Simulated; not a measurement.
# KP: a trial structure relaxed, part 2 of 2

Aim: relax KP from this start, structure listed in a database for this formula (P2_12_12_1, No. 19), and see where it ends.

DFT PBE, scalar-relativistic, plane waves, PAW. Earlier steps stand in the parts before.

## 3. Full relaxation

Input file input.yaml:

```yaml
crystal:
  lattice:
    - [6.02809154, 0.0, 0.0]
    - [0.0, 6.54114017, 0.0]
    - [0.0, 0.0, 11.3536189]
  atoms:
    - { symbol: K, position: [0.39897447, 0.38223304, 0.91530262] }
    - { symbol: K, position: [0.89897447, 0.11776696, 0.08469738] }
    - { symbol: K, position: [0.60102553, 0.88223304, 0.58469738] }
    - { symbol: K, position: [0.10102553, 0.61776696, 0.41530262] }
    - { symbol: K, position: [0.66653845, 0.64686774, 0.21795346] }
    - { symbol: K, position: [0.16653845, 0.85313226, 0.78204654] }
    - { symbol: K, position: [0.33346155, 0.14686774, 0.28204654] }
    - { symbol: K, position: [0.83346155, 0.35313226, 0.71795346] }
    - { symbol: P, position: [0.16697426, 0.68735871, 0.10104444] }
    - { symbol: P, position: [0.66697426, 0.81264129, 0.89895556] }
    - { symbol: P, position: [0.83302574, 0.18735871, 0.39895556] }
    - { symbol: P, position: [0.33302574, 0.31264129, 0.60104444] }
    - { symbol: P, position: [0.90627434, 0.58225368, 0.97094829] }
    - { symbol: P, position: [0.40627434, 0.91774632, 0.02905171] }
    - { symbol: P, position: [0.09372566, 0.08225368, 0.52905171] }
    - { symbol: P, position: [0.59372566, 0.41774632, 0.47094829] }
basis:
  ecutwfc: 420
kpoints:
  mp_grid: { grid: [6, 4, 4] }
hamiltonian:
  xc: pbe
scf:
  occupations: { method: gaussian, width: 0.02 }
output:
  forces: true
  stress: true
  eigenvalues: true
relax:
  adjacent_minimum: "off"
  f_tol: 0.01
  max_steps: 80
  cell: { stress_tol: 0.05 }
```

Started as:

```bash
dft run input.yaml --threads 1 --pin off --max-ram 2560MiB --backend cpu --events-out ev --progress --plain --runs-dir out
```

Output:

```text
Warning: RAYON_NUM_THREADS=1 ignored (pool sized by the plan → 1); use --threads N
Engine: dft, aarch64-unknown-linux-gnu
Pseudopotentials: kind: paw
Pseudopotential: K, paw, valence charge 9, recommended cutoff 420 eV (normal), K.paw
Pseudopotential: P, paw, valence charge 5, recommended cutoff 420 eV (normal), P.paw
Functional definition: PBE
  parameter kappa = 0.804
  parameter beta = 0.06672455060314922
  exchange = pbe_x(kappa = kappa, mu = beta*pi^2/3)
  correlation = pbe_c(beta = beta)
Crystal: 16 atoms, lattice volume = 447.680 Å³
Basis set: ecut = 420 eV, 8701 PW (Γ), exchange–correlation on 90×90×160 points (8 copies of the dense FFT grid, shifted against one another)
Bands: 72, of which v1, the nominal top of the filled ones, is band 56 counted from 1 (55 counted from 0)
Symmetry: 4 space group operations
Space group: P212121 (ITA 19), of the structure as read, at distance tolerance 7.6e-5 Å
k-points: 36 of 96 (time reversal used)
Non-local potential: K, projectors of the file, l = 0: 3, l = 1: 2, l = 2: 2
Non-local potential: P, projectors of the file, l = 0: 2, l = 1: 2, l = 2: 2
PAW form: soft (Blöchl's): semilocal exchange-correlation on the pseudo side does not see the compensation charge
PAW one-centre angular grid: K, 110 points (default); XC on 64 Gauss nodes
PAW one-centre angular grid: P, 110 points (default); XC on 64 Gauss nodes
Initial density: superposition of atomic densities (neutral atoms: chi_scale 0, normalization atom), corrected by the library's trained network
Initial wavefunctions: pseudopotential atomic-orbital guess
Functional: x = pbe(κ = 0.804, μ = 0.2195149727645171), c = pbe(β = 0.06672455060314922)
SCF iter   1: F=—  HF=-18354.738623 eV  |F-HF|=—  |Δ(HF+E_count)|=         —  Δρ=1.33e-3  dr2=8.15e-3  ethr=1.77e-3  ⟨swp⟩=11.1  Hψ=14646  notcnv=0  defer=53
preconditioner: auto → Resta (q_TF=auto, 2.166 Å⁻¹)  ε∞=2.9  [insulator: Δε(μ)=1.093 eV  Ē_g=12.470 eV  σ=0.020 eV  W_gap=1.00  n_scr=66 (ndim 8)  ℏωp=17.2 eV  f_vac=0.012  D(μ)=0.00/eV (n_scr^D=0)  ε∞_Penn≈2.9]
SCF iter   2: F=—  HF=-18354.737170 eV  |F-HF|=—  |Δ(HF+E_count)|=   1.45e-3  Δρ=7.18e-4  dr2=2.45e-3  ethr=7.27e-6  ⟨swp⟩=2.7  Hψ=4576  notcnv=0  defer=347
SCF iter   3: F=—  HF=-18354.738649 eV  |F-HF|=—  |Δ(HF+E_count)|=   1.48e-3  Δρ=1.43e-4  dr2=1.38e-4  ethr=2.19e-6  ⟨swp⟩=2.9  Hψ=4299  notcnv=0  defer=347
SCF iter   4: F=—  HF=-18354.738764 eV  |F-HF|=—  |Δ(HF+E_count)|=   1.14e-4  Δρ=3.84e-5  dr2=1.47e-5  ethr=1.23e-7  ⟨swp⟩=2.6  Hψ=3956  notcnv=0  defer=347
SCF iter   5: F=—  HF=-18354.738460 eV  |F-HF|=—  |Δ(HF+E_count)|=   3.04e-4  Δρ=1.47e-5  dr2=1.63e-6  ethr=1.31e-8  ⟨swp⟩=2.7  Hψ=3959  notcnv=0  defer=347
SCF iter   6: F=—  HF=-18354.738462 eV  |F-HF|=—  |Δ(HF+E_count)|=   2.15e-6  Δρ=4.80e-6  dr2=2.30e-7  ethr=1.46e-9  ⟨swp⟩=3.0  Hψ=4140  notcnv=0  defer=347
SCF iter   7: F=-18354.738462 eV  HF=-18354.738462 eV  |F-HF|=4.91e-9  |Δ(HF+E_count)|=   1.30e-7  Δρ=1.57e-6  dr2=2.06e-8  ethr=8.93e-11  ⟨swp⟩=16.1  Hψ=13676  notcnv=0
SCF 1 converged in 7 iterations: F = -18354.738462 eV  dr2 = 2.06e-8
relax step   1: F+E_penalty+E_count = -18354.73846223 eV  Δ(F+E_penalty+E_count) = +0.000e0 eV  max|allowed force component| = 1.818e-1 eV/Å  Δτ_max = 0.0000 Å  P = +0.865 GPa  Ω = 447.680 Å³  (7 SCF iters, dr2 threshold 1.00e-7 eV, accepted)
Crystal: 16 atoms, lattice volume = 454.842 Å³
Basis set: ecut = 420 eV, 8827 PW (Γ), exchange–correlation on 90×90×160 points (8 copies of the dense FFT grid, shifted against one another)
Initial density: handed on by an earlier stage of this run
Initial wavefunctions: those handed on with the density
iter 1 solved again at ethr=2.75e-6 eV; its pass at ethr=3.10e-3 eV (dr2=3.08e-3 eV) is discarded
SCF iter   1: F=—  HF=-18354.768604 eV  |F-HF|=—  |Δ(HF+E_count)|=         —  Δρ=6.23e-4  dr2=3.19e-3  ethr=2.75e-6  ⟨swp⟩=4.5  Hψ=12124  notcnv=0  defer=1
preconditioner: auto → Resta (q_TF=auto, 2.160 Å⁻¹)  ε∞=2.9  [insulator: Δε(μ)=1.065 eV  Ē_g=12.445 eV  σ=0.020 eV  W_gap=1.00  n_scr=66 (ndim 8)  ℏωp=17.1 eV  f_vac=0.019  D(μ)=0.00/eV (n_scr^D=0)  ε∞_Penn≈2.9]
SCF iter   2: F=—  HF=-18354.767871 eV  |F-HF|=—  |Δ(HF+E_count)|=   7.33e-4  Δρ=2.88e-4  dr2=4.68e-4  ethr=2.75e-6  ⟨swp⟩=3.0  Hψ=4337  notcnv=0
SCF iter   3: F=—  HF=-18354.767498 eV  |F-HF|=—  |Δ(HF+E_count)|=   3.73e-4  Δρ=8.20e-5  dr2=3.55e-5  ethr=4.18e-7  ⟨swp⟩=3.0  Hψ=4335  notcnv=0
SCF iter   4: F=—  HF=-18354.767509 eV  |F-HF|=—  |Δ(HF+E_count)|=   1.09e-5  Δρ=1.82e-5  dr2=2.60e-6  ethr=3.17e-8  ⟨swp⟩=2.0  Hψ=3204  notcnv=0
SCF iter   5: F=-18354.767510 eV  HF=-18354.767510 eV  |F-HF|=2.03e-7  |Δ(HF+E_count)|=   1.55e-6  Δρ=6.75e-6  dr2=3.03e-7  ethr=1.43e-9  ⟨swp⟩=11.4  Hψ=13682  notcnv=0
SCF 2 converged in 5 iterations: F = -18354.767510 eV  dr2 = 3.03e-7
relax step   2: F+E_penalty+E_count = -18354.76751030 eV  Δ(F+E_penalty+E_count) = -2.905e-2 eV  max|allowed force component| = 8.164e-2 eV/Å  Δτ_max = 0.0082 Å  P = +0.379 GPa  Ω = 454.842 Å³  energy of the carried Pulay correction = -3.387e-4 eV  (5 SCF iters, dr2 threshold 1.60e-6 eV, accepted)
Crystal: 16 atoms, lattice volume = 460.839 Å³
Basis set: ecut = 420 eV, 8973 PW (Γ), exchange–correlation on 90×90×160 points (8 copies of the dense FFT grid, shifted against one another)
iter 1 solved again at ethr=5.98e-6 eV; its pass at ethr=3.10e-3 eV (dr2=6.69e-3 eV) is discarded
SCF iter   1: F=—  HF=-18354.778452 eV  |F-HF|=—  |Δ(HF+E_count)|=         —  Δρ=8.73e-4  dr2=6.64e-3  ethr=5.98e-6  ⟨swp⟩=4.6  Hψ=12419  notcnv=0  defer=1
preconditioner: auto → Resta (q_TF=auto, 2.155 Å⁻¹)  ε∞=2.9  [insulator: Δε(μ)=1.036 eV  Ē_g=12.414 eV  σ=0.020 eV  W_gap=1.00  n_scr=66 (ndim 8)  ℏωp=16.9 eV  f_vac=0.019  D(μ)=0.00/eV (n_scr^D=0)  ε∞_Penn≈2.9]
SCF iter   2: F=—  HF=-18354.776677 eV  |F-HF|=—  |Δ(HF+E_count)|=   1.77e-3  Δρ=3.56e-4  dr2=7.91e-4  ethr=5.93e-6  ⟨swp⟩=2.1  Hψ=4401  notcnv=0
SCF iter   3: F=—  HF=-18354.776519 eV  |F-HF|=—  |Δ(HF+E_count)|=   1.58e-4  Δρ=1.10e-4  dr2=5.42e-5  ethr=7.07e-7  ⟨swp⟩=2.0  Hψ=4277  notcnv=0
SCF iter   4: F=—  HF=-18354.776209 eV  |F-HF|=—  |Δ(HF+E_count)|=   3.10e-4  Δρ=1.70e-5  dr2=2.07e-6  ethr=4.84e-8  ⟨swp⟩=2.8  Hψ=4389  notcnv=0
SCF iter   5: F=-18354.776210 eV  HF=-18354.776210 eV  |F-HF|=2.18e-7  |Δ(HF+E_count)|=   1.43e-6  Δρ=5.76e-6  dr2=1.96e-7  ethr=5.42e-10  ⟨swp⟩=11.6  Hψ=13833  notcnv=0
SCF 3 converged in 5 iterations: F = -18354.776210 eV  dr2 = 1.96e-7
relax step   3: F+E_penalty+E_count = -18354.77621025 eV  Δ(F+E_penalty+E_count) = -8.700e-3 eV  max|allowed force component| = 1.365e-2 eV/Å  Δτ_max = 0.0195 Å  P = +0.010 GPa  Ω = 460.839 Å³  energy of the carried Pulay correction = -6.181e-4 eV  (5 SCF iters, dr2 threshold 6.06e-7 eV, accepted)
[... 11 lines left out ...]
relax step   4: F+E_penalty+E_count = -18354.77638412 eV  Δ(F+E_penalty+E_count) = -1.739e-4 eV  max|allowed force component| = 1.262e-2 eV/Å  Δτ_max = 0.0053 Å  P = -0.010 GPa  Ω = 461.422 Å³  energy of the carried Pulay correction = -6.451e-4 eV  (6 SCF iters, dr2 threshold 1.17e-8 eV, accepted)
[... 10 lines left out ...]
relax step   5: F+E_penalty+E_count = -18354.77652479 eV  Δ(F+E_penalty+E_count) = -1.407e-4 eV  max|allowed force component| = 1.628e-3 eV/Å  Δτ_max = 0.0073 Å  P = +0.002 GPa  Ω = 461.310 Å³  energy of the carried Pulay correction = -6.399e-4 eV  (6 SCF iters, dr2 threshold 9.96e-9 eV, accepted)
Initial wavefunctions: pseudopotential atomic-orbital guess (no wavefunctions were taken with the density)
iter 1 solved again at ethr=6.23e-7 eV; its pass at ethr=3.10e-3 eV (dr2=6.98e-4 eV) is discarded
SCF iter   1: F=—  HF=-18354.777424 eV  |F-HF|=—  |Δ(HF+E_count)|=         —  Δρ=1.68e-5  dr2=1.30e-7  ethr=6.23e-7  ⟨swp⟩=5.5  Hψ=21873  notcnv=0
eigensolver tolerance schedule: the retry pair's looser diagonalisation over-reported the residual by 5358.54 of it (diagonalisation noise at an unbounded share of the residual, at the tolerance the schedule requests for it); recorded, not acted on — ethr = c·dr2/N_el stays at c = 1.0e-1
SCF iter   2: F=—  HF=-18354.777306 eV  |F-HF|=—  |Δ(HF+E_count)|=   1.18e-4  Δρ=8.85e-6  dr2=3.35e-8  ethr=1.16e-10  ⟨swp⟩=3.9  Hψ=5710  notcnv=0
SCF iter   3: F=—  HF=-18354.777309 eV  |F-HF|=—  |Δ(HF+E_count)|=   2.08e-6  Δρ=1.31e-6  dr2=2.11e-9  ethr=2.99e-11  ⟨swp⟩=2.0  Hψ=4342  notcnv=0
SCF iter   4: F=-18354.777309 eV  HF=-18354.777309 eV  |F-HF|=2.44e-10  |Δ(HF+E_count)|=   3.44e-8  Δρ=2.06e-7  dr2=1.36e-10  ethr=1.00e-12  ⟨swp⟩=7.3  Hψ=13529  notcnv=0
SCF 6 converged in 4 iterations: F = -18354.777309 eV  dr2 = 1.36e-10
relax step   6: F+E_penalty+E_count = -18354.77730856 eV  Δ(F+E_penalty+E_count) = -7.838e-4 eV  max|allowed force component| = 1.626e-3 eV/Å  Δτ_max = 0.0000 Å  P = +0.006 GPa  Ω = 461.310 Å³  stress off target by 7.59e-3 GPa  SCF on the basis re-selected at this cell (its energy is not comparable with the rows above)  (4 SCF iters)
basis re-selected at this cell: Δ(F+E_penalty+E_count) = -7.838e-4 eV, ΔP = +0.004 GPa vs the last step (what re-selecting the basis moved, of the pressure what is left beyond the Pulay correction that the steps carried, after the strain that the cell walked since its last selection, with what the two solves' SCF thresholds leave and, on support functions, any second-order correction that the steps lacked; it is no measure of the basis error at this ecutwfc). This SCF's stress stands 7.59e-3 GPa from its target on what of the cell is left free (relax.cell.stress_tol is 5.00e-2 GPa) and its largest allowed force component is 1.63e-3 eV/Å (relax.f_tol is 1.00e-2 eV/Å): within both
SCF converged after 4 iterations
Free energy (F): -18354.777309 eV
Harris-Foulkes:  -18354.777309 eV  (|F-HF|=2.44e-10)
Internal energy: -18354.777309 eV  (E = F + TS)
E sigma→0 (E₀):  -18354.777309 eV
Fermi energy:    5.561392 eV
--- Per-component energies (eV) ---
  E_band       = -837.301501
  E_kinetic    = 2594.128060
  E_local      = -5324.865047  (includes V_loc(G=0)·N_el)
  E_nonlocal   = 371.042739
  E_hartree    = 1810.083018
  E_xc         = -1574.475218
  E_vxc        = -1806.798180  (∫ρ·V_xc dr)
  E_paw        = -10808.976889  (= ΣΔE_a)
  E_vpaw       = -290.975548  (= ΣTr[D̂ρ^β])
  E_aug_tail   = -0.000002  (compensation charges beyond the density's cutoff)
  E_ewald      = -5421.713969
  E_smearing   = -0.000000  (= −TS)
  E_closure    = 0.000000  (closes the sum)
  Σ components = -18354.777309   (vs F -18354.777309, Δ=0.00e0)
--- Forces (eV/Å), atoms counted from 1 ---
  atom   1  K     -0.00052916    -0.00089144     0.00033440
  atom   2  K     -0.00052916     0.00089144    -0.00033440
  atom   3  K      0.00052916    -0.00089144    -0.00033440
  atom   4  K      0.00052916     0.00089144     0.00033440
  atom   5  K     -0.00058703    -0.00067411     0.00062628
  atom   6  K     -0.00058703     0.00067411    -0.00062628
  atom   7  K      0.00058703    -0.00067411    -0.00062628
  atom   8  K      0.00058703     0.00067411     0.00062628
  atom   9  P     -0.00036467    -0.00089740    -0.00042219
  atom  10  P     -0.00036467     0.00089740     0.00042219
  atom  11  P      0.00036467    -0.00089740     0.00042219
  atom  12  P      0.00036467     0.00089740    -0.00042219
  atom  13  P      0.00162642     0.00069333    -0.00077101
  atom  14  P      0.00162642    -0.00069333     0.00077101
  atom  15  P     -0.00162642     0.00069333     0.00077101
  atom  16  P     -0.00162642    -0.00069333    -0.00077101
  max |Σ_I F_I| component: 1.65e-17 eV/Å
--- Stress (GPa, compression-positive) ---
        0.004877       0.000000      -0.000000
        0.000000       0.007587      -0.000000
       -0.000000      -0.000000       0.004325
  P = ⅓ Tr σ = 0.0056 GPa (0.056 kbar)
--- Band table (eV; the first three rows and the last of 36) ---
  k-point 0: bands = ["-25.8183", "-25.8144", "-25.7967", "-25.7964", "-25.7495", "-25.7414", "-25.7380", "-25.7340", "-9.5010", "-9.4987", "-9.4896", "-9.4699", "-9.4574", "-9.4452", "-9.3651", "-9.3628", "-9.3613", "-9.3562", "-9.3434", "-9.3386", "-9.2915", "-9.2858", "-9.2665", "-9.2659", "-9.2220", "-9.2088", "-9.2028", "-9.1993", "-9.1947", "-9.1936", "-9.1749", "-9.1462", "-7.1414", "-6.9837", "-4.9723", "-4.9425", "-4.8433", "-4.8311", "-0.9841", "-0.9713", "0.4953", "0.5020", "1.5553", "1.8541", "2.0193", "2.1061", "2.1458", "2.4791", "3.3027", "3.3447", "4.2552", "4.4402", "4.4911", "4.5046", "4.8615", "5.0481", "6.0747", "6.6287", "6.9146", "6.9602", "7.1898", "7.1983", "7.3744", "8.1933", "8.2225", "8.2555", "8.8912", "8.9098", "8.9777", "9.0227", "9.3381", "9.4567"]
  k-point 1: bands = ["-25.8177", "-25.8150", "-25.7966", "-25.7964", "-25.7486", "-25.7433", "-25.7368", "-25.7343", "-9.4999", "-9.4992", "-9.4932", "-9.4801", "-9.4486", "-9.4402", "-9.3681", "-9.3661", "-9.3551", "-9.3538", "-9.3419", "-9.3369", "-9.2905", "-9.2782", "-9.2738", "-9.2609", "-9.2270", "-9.2190", "-9.2084", "-9.2018", "-9.1926", "-9.1799", "-9.1772", "-9.1498", "-7.1182", "-7.0067", "-4.9674", "-4.9464", "-4.8415", "-4.8329", "-0.9821", "-0.9731", "0.4958", "0.5006", "1.5901", "1.8129", "1.9838", "2.0027", "2.3070", "2.4732", "3.3083", "3.3381", "4.2808", "4.4120", "4.4947", "4.5040", "4.8898", "5.0225", "6.1745", "6.5774", "6.7468", "6.8201", "7.1770", "7.2889", "7.4599", "8.0762", "8.3020", "8.3809", "8.8574", "8.8993", "8.9715", "9.2126", "9.3205", "9.4968"]
  k-point 2: bands = ["-25.8164", "-25.8164", "-25.7965", "-25.7965", "-25.7462", "-25.7462", "-25.7353", "-25.7353", "-9.4990", "-9.4990", "-9.4918", "-9.4918", "-9.4395", "-9.4395", "-9.3690", "-9.3690", "-9.3515", "-9.3515", "-9.3375", "-9.3375", "-9.2827", "-9.2827", "-9.2650", "-9.2650", "-9.2313", "-9.2313", "-9.2060", "-9.2060", "-9.1878", "-9.1878", "-9.1606", "-9.1606", "-7.0623", "-7.0623", "-4.9564", "-4.9564", "-4.8372", "-4.8372", "-0.9776", "-0.9776", "0.4978", "0.4978", "1.6888", "1.6888", "1.9730", "1.9730", "2.4281", "2.4281", "3.3227", "3.3227", "4.3451", "4.3451", "4.5009", "4.5009", "4.9575", "4.9575", "6.4265", "6.4265", "6.6294", "6.6294", "7.2233", "7.2233", "7.7880", "7.7880", "8.4196", "8.4196", "8.8185", "8.8185", "9.2605", "9.2605", "9.4284", "9.4284"]
  k-point 35: bands = ["-25.8045", "-25.8045", "-25.8045", "-25.8045", "-25.7426", "-25.7426", "-25.7426", "-25.7426", "-9.5060", "-9.5060", "-9.5060", "-9.5060", "-9.4682", "-9.4682", "-9.4682", "-9.4682", "-9.3342", "-9.3342", "-9.3342", "-9.3342", "-9.2579", "-9.2579", "-9.2579", "-9.2579", "-9.2079", "-9.2079", "-9.2079", "-9.2079", "-9.1655", "-9.1655", "-9.1655", "-9.1655", "-6.4183", "-6.4183", "-6.4183", "-6.4183", "-2.7617", "-2.7617", "-2.7617", "-2.7617", "1.7029", "1.7029", "1.7029", "1.7029", "2.0840", "2.0840", "2.0840", "2.0840", "3.8224", "3.8224", "3.8224", "3.8224", "4.3609", "4.3609", "4.3609", "4.3609", "7.0573", "7.0573", "7.0573", "7.0573", "7.7260", "7.7260", "7.7260", "7.7260", "8.1731", "8.1731", "8.1731", "8.1731", "8.6263", "8.6263", "8.6263", "8.6263"]
--- Relaxed structure (5 steps of the walk, 5 accepted, 1 SCFs on fresh bases) ---
  F+E_penalty+E_count = -18354.77730856 eV   max|allowed force component| = 1.626e-3 eV/Å   (the final SCF, on the basis selected at the relaxed cell)
  cell:  # Å, volume = 461.3103 Å³
    - [6.10611235957525, 0.0, 0.0]
    - [0.0, 6.611823170299371, 0.0]
    - [0.0, 0.0, 11.426338658237722]
  atoms:
    - { symbol: K, position: [0.39735329540925013, 0.38394558659653805, 0.916841449847333] }
    - { symbol: K, position: [0.8973532954092502, 0.11605441340346204, 0.083158550152667] }
    - { symbol: K, position: [0.6026467045907501, 0.8839455865965381, 0.5831585501526672] }
    - { symbol: K, position: [0.10264670459074998, 0.6160544134034621, 0.41684144984733307] }
    - { symbol: K, position: [0.6648869535049159, 0.6441821584096901, 0.215545174477671] }
    - { symbol: K, position: [0.1648869535049159, 0.8558178415903102, 0.7844548255223291] }
    - { symbol: K, position: [0.33511304649508417, 0.14418215840968998, 0.2844548255223291] }
    - { symbol: K, position: [0.8351130464950842, 0.35581784159031016, 0.7155451744776712] }
    - { symbol: P, position: [0.16583716502397672, 0.6886536700916013, 0.10086894607019808] }
    - { symbol: P, position: [0.6658371650239766, 0.8113463299083989, 0.899131053929802] }
    - { symbol: P, position: [0.8341628349760236, 0.1886536700916014, 0.399131053929802] }
    - { symbol: P, position: [0.3341628349760234, 0.3113463299083989, 0.6008689460701981] }
    - { symbol: P, position: [0.9064448266133914, 0.5816666897299648, 0.9703903464036212] }
    - { symbol: P, position: [0.40644482661339143, 0.9183333102700354, 0.029609653596379088] }
    - { symbol: P, position: [0.09355517338660856, 0.08166668972996484, 0.529609653596379] }
    - { symbol: P, position: [0.5935551733866087, 0.41833331027003534, 0.47039034640362093] }
```

Run time: 14 min. Hardware: 1 thread of Arm Neoverse V1, shared host; peak memory 1.1 GiB.

Step by step:

```
step  energy from step 1 (eV/cell)  largest force component (eV/Å)  pressure (GPa)  volume (Å³)
   1                        0.0000                          0.1818            0.87       447.68
   2                       -0.0290                          0.0816            0.38       454.84
   3                       -0.0377                          0.0137            0.01       460.84
   4                       -0.0379                          0.0126           -0.01       461.42
   5                       -0.0381                          0.0016            0.00       461.31
   6                       -0.0388                          0.0016            0.01       461.31
```

Step 1 is the start. Step 6 repeats the geometry before it on a plane-wave basis chosen anew for that cell, so its energy need not be comparable with the rows above.

|  | before | after | change |
| --- | --- | --- | --- |
| a (Å) | 6.028 | 6.106 | +1.3 % |
| b (Å) | 6.541 | 6.612 | +1.1 % |
| c (Å) | 11.354 | 11.426 | +0.6 % |
| volume (Å³/atom) | 27.98 | 28.83 | +3.0 % |
| shortest distance (Å) | 2.241 | 2.264 | +1.1 % |
| space group (0.01 Å) | P2_12_12_1 | P2_12_12_1 | same |

Forces and stress were held to the start's 4 operations: a distortion of lower symmetry was not tested.

## 4. Results

What follows sums up all 2 parts. Changes of volume or cell count from the first structure of part 1.

Formation energies count from the elements, computed with the same settings in runs not shown here.

```
                          quantity                                                                       value
                              cell  a = 6.106 Å, b = 6.612 Å, c = 11.426 Å, α = 90.00°, β = 90.00°, γ = 90.00°
                       space group                                                         P2_12_12_1 (No. 19)
                            volume                                                               28.83 Å³/atom
                   gap on the mesh                                                                     1.03 eV
formation energy from the elements                                                              -0.445 eV/atom
```

What this shows: The space group stayed P2_12_12_1, and from the first guess the volume went from 27.98 to 28.83 Å³/atom. With -0.44 eV/atom it lies under the elements, which doesn't yet make it stable against other compounds of them.

These are semilocal Kohn-Sham gaps, which aren't the measured quantity. Such gaps usually fall short of the measured ones.
